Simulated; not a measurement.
**ZrH (quartet): wB97M-V, B2PLYP over vertical spin and charge gaps, def2-QZVPP**

How well do these functionals follow the top wave-function level for ZrH (quartet) over vertical spin and charge gaps?

Program: an electronic-structure code, Gaussian basis. Level of theory: def2-QZVPP, all electrons in the functionals, frozen cores in the correlation of double hybrids and RPA. These are calculated values, not measurements.

The runs, in order: wB97M-V, B2PLYP, at charge 0, quartet; charge 0, doublet; charge 0, sextet; charge 1, triplet; charge 1, quintet.

### Step 1. The system

The geometry is a PBE0/def2-TZVP stationary point (not a proven minimum). No spin-orbit coupling is included. Elements past krypton take def2 core potentials.

2 atoms, charge 0, spin multiplicity 4.

Atoms are counted from 1 here; the program's logs count them from 0.

Bond lengths: Zr1–H2 1.859 Å.

No dispersion term is added; wB97M-V holds VV10 nonlocal correlation.

The geometry shown and the zero of energy belong to the point charge 0, quartet. The yardstick, UCCSD(T), and other wave-function levels (R restricted, U unrestricted, valence and pair active spaces) come from earlier runs.

### Step 2. wB97M-V, charge 0, quartet

File in.yaml:

```yaml
crystal:
  periodic: [false, false, false]
  atoms:
    - {symbol: Zr, position_ang: [0.000000, 0.000000, 0.000000]}
    - {symbol: H, position_ang: [0.000000, 0.000000, 1.858985]}
basis:
  gaussian: {orbitals: "def2-QZVPP.json"}
magnetization: {spin_polarized: true, initial_magnetization: 3}
hamiltonian: {xc: {name: wB97M-V}}
output: {orbitals: {seedname: orbitals}}
```

On the command line:

```sh
$ dft run in.yaml --threads 2 --pin off --events-out ev --progress --plain --max-ram 23808MiB --backend cuda --devices 0, --max-vram 18GiB
```

The log of the run:

```text
Functional definition: wB97M-V
  name "wB97M-V"
  cite "Mardirossian & Head-Gordon, J. Chem. Phys. 144, 214110 (2016) doi:10.1063/1.4952647"
  cite "Becke, J. Chem. Phys. 107, 8554 (1997) doi:10.1063/1.475007"
  cite "Vydrov & Van Voorhis, J. Chem. Phys. 133, 244103 (2010) doi:10.1063/1.3521275"
  # Of w^i u^j: cxij and so on, Table III.
  parameter omega = 0.3/bohr
  parameter cx = 0.15
  parameter cx01 = 1.007
  parameter cx10 = 0.259
  parameter css00 = 0.443
  parameter css04 = -1.437
  parameter css10 = -4.535
  parameter css20 = -3.390
  parameter css43 = 4.278
  parameter cos00 = 1.000
  parameter cos10 = 1.358
  parameter cos20 = 2.924
  parameter cos21 = -8.812
  parameter cos60 = -1.390
  parameter cos61 = 9.142
  parameter b = 6.0
  parameter c = 0.01
  gx(w, u) = 1 - cx + cx01*u + cx10*w
  gss(w, u) = css00 + css04*u^4 + css10*w + css20*w^2 + css43*w^4*u^3
  gos(w, u) = cos00 + cos10*w + (cos20 + cos21*u)*w^2 + (cos60 + cos61*u)*w^6
  exchange = spin_sum(e_x_unif_sr(omega)*gx(b97_w, b97_u_x)) + cx*exact_x_sr(omega) + exact_x_lr(omega)
  correlation = spin_sum(e_c_pw_mod_same_spin*gss(b97_w, b97_u_same))
      + integral(e_c_pw_mod_opposite_spin*gos(b97_w_opposite, b97_u_opposite)) + vv10(b, c)
456 factors; their error is unknown
135 factors; integrals over basis functions are off by at most 5.4e-5 eV
mean field evaluation 1: about -1288.4438 eV, gradient 1.3e1 eV
mean field evaluation 2: about -1289.2883 eV, gradient 7.1e0 eV
mean field evaluation 4: about -1289.6113 eV, gradient 8.1e-1 eV
mean field evaluation 8: about -1289.6752 eV, gradient 9.7e-2 eV
mean field evaluation 16: about -1289.6797 eV, gradient 1.1e-3 eV
mean field evaluation 32: about -1290.0477 eV, gradient 2.2e-3 eV
mean field -1290.04766379 eV, -47.4083772187 hartree, gradient 6.2e-6 eV, S^2 3.754843; 6 other end points of the search recorded, 0 dependent functions left out
reference -1290.04770327 eV, -47.4083786695 hartree; 8, 5 occupied and 103, 106 virtual orbitals, 456 factors
Total energy: -1290.04770327 eV, -47.4083786695 hartree
```

Wall time 23 s (1 × H100 (card shared with other runs) with 2 threads of AMD EPYC 7R13, shared host); peak host memory 0.91 GiB.

From the report: ⟨S²⟩ of the determinant 3.755 (pure quartet: 3.75).

### Step 3. wB97M-V, charge 0, doublet

Changes to in.yaml since step 2:

```diff
@@ -7,3 +7,3 @@
   gaussian: {orbitals: "def2-QZVPP.json"}
-magnetization: {spin_polarized: true, initial_magnetization: 3}
+magnetization: {spin_polarized: true, initial_magnetization: 1}
 hamiltonian: {xc: {name: wB97M-V}}
```

The command is unchanged.

The log of the run:

```text
Functional definition: wB97M-V
  name "wB97M-V"
  cite "Mardirossian & Head-Gordon, J. Chem. Phys. 144, 214110 (2016) doi:10.1063/1.4952647"
  cite "Becke, J. Chem. Phys. 107, 8554 (1997) doi:10.1063/1.475007"
  cite "Vydrov & Van Voorhis, J. Chem. Phys. 133, 244103 (2010) doi:10.1063/1.3521275"
  # Of w^i u^j: cxij and so on, Table III.
  parameter omega = 0.3/bohr
  parameter cx = 0.15
  parameter cx01 = 1.007
  parameter cx10 = 0.259
  parameter css00 = 0.443
  parameter css04 = -1.437
  parameter css10 = -4.535
  parameter css20 = -3.390
  parameter css43 = 4.278
  parameter cos00 = 1.000
  parameter cos10 = 1.358
  parameter cos20 = 2.924
  parameter cos21 = -8.812
  parameter cos60 = -1.390
  parameter cos61 = 9.142
  parameter b = 6.0
  parameter c = 0.01
  gx(w, u) = 1 - cx + cx01*u + cx10*w
  gss(w, u) = css00 + css04*u^4 + css10*w + css20*w^2 + css43*w^4*u^3
  gos(w, u) = cos00 + cos10*w + (cos20 + cos21*u)*w^2 + (cos60 + cos61*u)*w^6
  exchange = spin_sum(e_x_unif_sr(omega)*gx(b97_w, b97_u_x)) + cx*exact_x_sr(omega) + exact_x_lr(omega)
  correlation = spin_sum(e_c_pw_mod_same_spin*gss(b97_w, b97_u_same))
      + integral(e_c_pw_mod_opposite_spin*gos(b97_w_opposite, b97_u_opposite)) + vv10(b, c)
456 factors; their error is unknown
135 factors; integrals over basis functions are off by at most 5.4e-5 eV
mean field evaluation 1: about -1288.7868 eV, gradient 1.1e1 eV
mean field evaluation 2: about -1289.5555 eV, gradient 6.7e0 eV
mean field evaluation 4: about -1289.8226 eV, gradient 5.8e-1 eV
mean field evaluation 8: about -1289.8586 eV, gradient 1.7e-1 eV
mean field evaluation 16: about -1289.9461 eV, gradient 9.0e-2 eV
mean field evaluation 32: about -1289.9997 eV, gradient 1.2e-4 eV
mean field evaluation 64: about -1289.8537 eV, gradient 6.6e-3 eV
mean field evaluation 96: about -1289.9872 eV, gradient 7.6e-2 eV
mean field evaluation 128: about -1289.4413 eV, gradient 2.9e-1 eV
mean field evaluation 160: about -1289.6074 eV, gradient 1.6e0 eV
mean field evaluation 192: about -1289.5160 eV, gradient 4.4e0 eV
mean field -1289.99967563 eV, -47.4066136864 hartree, gradient 4.9e-6 eV, S^2 1.168979; 16 other end points of the search recorded, 0 dependent functions left out
reference -1289.99971569 eV, -47.4066151583 hartree; 7, 6 occupied and 104, 105 virtual orbitals, 456 factors
Total energy: -1289.99971569 eV, -47.4066151583 hartree
```

Run time: 77 s. Hardware: 1 × H100 (card shared with other runs) with 2 threads of AMD EPYC 7R13, shared host; peak host memory 0.92 GiB.

From the report: ⟨S²⟩ of the determinant 1.169 (pure doublet: 0.75).

From charge 0, quartet: +4.6 kJ/mol.

### Step 4. wB97M-V, charge 0, sextet

Changes to in.yaml since step 3:

```diff
@@ -7,3 +7,3 @@
   gaussian: {orbitals: "def2-QZVPP.json"}
-magnetization: {spin_polarized: true, initial_magnetization: 1}
+magnetization: {spin_polarized: true, initial_magnetization: 5}
 hamiltonian: {xc: {name: wB97M-V}}
```

Launched as before.

The log of the run:

```text
Functional definition: wB97M-V
  name "wB97M-V"
  cite "Mardirossian & Head-Gordon, J. Chem. Phys. 144, 214110 (2016) doi:10.1063/1.4952647"
  cite "Becke, J. Chem. Phys. 107, 8554 (1997) doi:10.1063/1.475007"
  cite "Vydrov & Van Voorhis, J. Chem. Phys. 133, 244103 (2010) doi:10.1063/1.3521275"
  # Of w^i u^j: cxij and so on, Table III.
  parameter omega = 0.3/bohr
  parameter cx = 0.15
  parameter cx01 = 1.007
  parameter cx10 = 0.259
  parameter css00 = 0.443
  parameter css04 = -1.437
  parameter css10 = -4.535
  parameter css20 = -3.390
  parameter css43 = 4.278
  parameter cos00 = 1.000
  parameter cos10 = 1.358
  parameter cos20 = 2.924
  parameter cos21 = -8.812
  parameter cos60 = -1.390
  parameter cos61 = 9.142
  parameter b = 6.0
  parameter c = 0.01
  gx(w, u) = 1 - cx + cx01*u + cx10*w
  gss(w, u) = css00 + css04*u^4 + css10*w + css20*w^2 + css43*w^4*u^3
  gos(w, u) = cos00 + cos10*w + (cos20 + cos21*u)*w^2 + (cos60 + cos61*u)*w^6
  exchange = spin_sum(e_x_unif_sr(omega)*gx(b97_w, b97_u_x)) + cx*exact_x_sr(omega) + exact_x_lr(omega)
  correlation = spin_sum(e_c_pw_mod_same_spin*gss(b97_w, b97_u_same))
      + integral(e_c_pw_mod_opposite_spin*gos(b97_w_opposite, b97_u_opposite)) + vv10(b, c)
456 factors; their error is unknown
135 factors; integrals over basis functions are off by at most 5.4e-5 eV
mean field evaluation 1: about -1285.6816 eV, gradient 1.2e1 eV
mean field evaluation 2: about -1286.2960 eV, gradient 7.1e0 eV
mean field evaluation 4: about -1286.5220 eV, gradient 2.1e-1 eV
mean field evaluation 8: about -1286.5301 eV, gradient 3.0e-2 eV
mean field evaluation 16: about -1286.5302 eV, gradient 3.5e-4 eV
mean field evaluation 32: about -1286.1958 eV, gradient 2.5e0 eV
mean field -1286.53019921 eV, -47.2791127795 hartree, gradient 2.8e-5 eV, S^2 8.751719; 6 other end points of the search recorded, 0 dependent functions left out
reference -1286.53023634 eV, -47.2791141438 hartree; 9, 4 occupied and 102, 107 virtual orbitals, 456 factors
Total energy: -1286.53023634 eV, -47.2791141438 hartree
```

It took 9 s on 1 × H100 (card shared with other runs) with 2 threads of AMD EPYC 7R13, shared host; peak host memory 0.91 GiB.

From the report: ⟨S²⟩ of the determinant 8.752 (pure sextet: 8.75).

From charge 0, quartet: +339.4 kJ/mol.

### Step 5. wB97M-V, charge 1, triplet

Changes to in.yaml since step 4:

```diff
@@ -7,3 +7,4 @@
   gaussian: {orbitals: "def2-QZVPP.json"}
-magnetization: {spin_polarized: true, initial_magnetization: 5}
+total_charge: 1
+magnetization: {spin_polarized: true, initial_magnetization: 2}
 hamiltonian: {xc: {name: wB97M-V}}
```

The command is unchanged.

The log of the run:

```text
Functional definition: wB97M-V
  name "wB97M-V"
  cite "Mardirossian & Head-Gordon, J. Chem. Phys. 144, 214110 (2016) doi:10.1063/1.4952647"
  cite "Becke, J. Chem. Phys. 107, 8554 (1997) doi:10.1063/1.475007"
  cite "Vydrov & Van Voorhis, J. Chem. Phys. 133, 244103 (2010) doi:10.1063/1.3521275"
  # Of w^i u^j: cxij and so on, Table III.
  parameter omega = 0.3/bohr
  parameter cx = 0.15
  parameter cx01 = 1.007
  parameter cx10 = 0.259
  parameter css00 = 0.443
  parameter css04 = -1.437
  parameter css10 = -4.535
  parameter css20 = -3.390
  parameter css43 = 4.278
  parameter cos00 = 1.000
  parameter cos10 = 1.358
  parameter cos20 = 2.924
  parameter cos21 = -8.812
  parameter cos60 = -1.390
  parameter cos61 = 9.142
  parameter b = 6.0
  parameter c = 0.01
  gx(w, u) = 1 - cx + cx01*u + cx10*w
  gss(w, u) = css00 + css04*u^4 + css10*w + css20*w^2 + css43*w^4*u^3
  gos(w, u) = cos00 + cos10*w + (cos20 + cos21*u)*w^2 + (cos60 + cos61*u)*w^6
  exchange = spin_sum(e_x_unif_sr(omega)*gx(b97_w, b97_u_x)) + cx*exact_x_sr(omega) + exact_x_lr(omega)
  correlation = spin_sum(e_c_pw_mod_same_spin*gss(b97_w, b97_u_same))
      + integral(e_c_pw_mod_opposite_spin*gos(b97_w_opposite, b97_u_opposite)) + vv10(b, c)
456 factors; their error is unknown
135 factors; integrals over basis functions are off by at most 5.4e-5 eV
mean field evaluation 1: about -1281.6428 eV, gradient 1.5e1 eV
mean field evaluation 2: about -1282.7057 eV, gradient 8.0e0 eV
mean field evaluation 4: about -1283.0799 eV, gradient 8.3e-1 eV
mean field evaluation 8: about -1283.0694 eV, gradient 6.2e-1 eV
mean field evaluation 16: about -1283.5547 eV, gradient 5.1e-3 eV
mean field evaluation 32: about -1283.6032 eV, gradient 2.4e-2 eV
mean field evaluation 64: about -1281.6428 eV, gradient 1.5e1 eV
mean field evaluation 96: about -1283.6036 eV, gradient 1.0e-2 eV
mean field -1283.60332881 eV, -47.1715522763 hartree, gradient 8.0e-6 eV, S^2 2.004335; 7 other end points of the search recorded, 0 dependent functions left out
reference -1283.60337586 eV, -47.1715540051 hartree; 7, 5 occupied and 104, 106 virtual orbitals, 456 factors
Total energy: -1283.60337586 eV, -47.1715540051 hartree
```

Run time: 35 s. Hardware: 1 × H100 (card shared with other runs) with 2 threads of AMD EPYC 7R13, shared host; peak host memory 0.92 GiB.

From the report: ⟨S²⟩ of the determinant 2.004 (pure triplet: 2.00).

From charge 0, quartet: +621.8 kJ/mol.

### Step 6. wB97M-V, charge 1, quintet

Changes to in.yaml since step 5:

```diff
@@ -8,3 +8,3 @@
 total_charge: 1
-magnetization: {spin_polarized: true, initial_magnetization: 2}
+magnetization: {spin_polarized: true, initial_magnetization: 4}
 hamiltonian: {xc: {name: wB97M-V}}
```

Launched as before.

The log of the run:

```text
Functional definition: wB97M-V
  name "wB97M-V"
  cite "Mardirossian & Head-Gordon, J. Chem. Phys. 144, 214110 (2016) doi:10.1063/1.4952647"
  cite "Becke, J. Chem. Phys. 107, 8554 (1997) doi:10.1063/1.475007"
  cite "Vydrov & Van Voorhis, J. Chem. Phys. 133, 244103 (2010) doi:10.1063/1.3521275"
  # Of w^i u^j: cxij and so on, Table III.
  parameter omega = 0.3/bohr
  parameter cx = 0.15
  parameter cx01 = 1.007
  parameter cx10 = 0.259
  parameter css00 = 0.443
  parameter css04 = -1.437
  parameter css10 = -4.535
  parameter css20 = -3.390
  parameter css43 = 4.278
  parameter cos00 = 1.000
  parameter cos10 = 1.358
  parameter cos20 = 2.924
  parameter cos21 = -8.812
  parameter cos60 = -1.390
  parameter cos61 = 9.142
  parameter b = 6.0
  parameter c = 0.01
  gx(w, u) = 1 - cx + cx01*u + cx10*w
  gss(w, u) = css00 + css04*u^4 + css10*w + css20*w^2 + css43*w^4*u^3
  gos(w, u) = cos00 + cos10*w + (cos20 + cos21*u)*w^2 + (cos60 + cos61*u)*w^6
  exchange = spin_sum(e_x_unif_sr(omega)*gx(b97_w, b97_u_x)) + cx*exact_x_sr(omega) + exact_x_lr(omega)
  correlation = spin_sum(e_c_pw_mod_same_spin*gss(b97_w, b97_u_same))
      + integral(e_c_pw_mod_opposite_spin*gos(b97_w_opposite, b97_u_opposite)) + vv10(b, c)
456 factors; their error is unknown
135 factors; integrals over basis functions are off by at most 5.4e-5 eV
mean field evaluation 1: about -1280.0687 eV, gradient 1.2e1 eV
mean field evaluation 2: about -1280.6044 eV, gradient 4.3e0 eV
mean field evaluation 4: about -1280.7063 eV, gradient 3.9e-1 eV
mean field evaluation 8: about -1280.7212 eV, gradient 5.4e-2 eV
mean field evaluation 16: about -1280.7277 eV, gradient 1.4e-3 eV
mean field evaluation 32: about -1280.7959 eV, gradient 1.4e-5 eV
mean field evaluation 64: about -1280.7819 eV, gradient 1.9e-1 eV
mean field -1280.79591203 eV, -47.0683816125 hartree, gradient 2.9e-6 eV, S^2 6.001288; 7 other end points of the search recorded, 0 dependent functions left out
reference -1280.79595707 eV, -47.0683832676 hartree; 8, 4 occupied and 103, 107 virtual orbitals, 456 factors
Total energy: -1280.79595707 eV, -47.0683832676 hartree
```

It took 16 s on 1 × H100 (card shared with other runs) with 2 threads of AMD EPYC 7R13, shared host; peak host memory 0.92 GiB.

From the report: ⟨S²⟩ of the determinant 6.001 (pure quintet: 6.00).

From charge 0, quartet: +892.7 kJ/mol.

(Continued in part 2 of 2.)
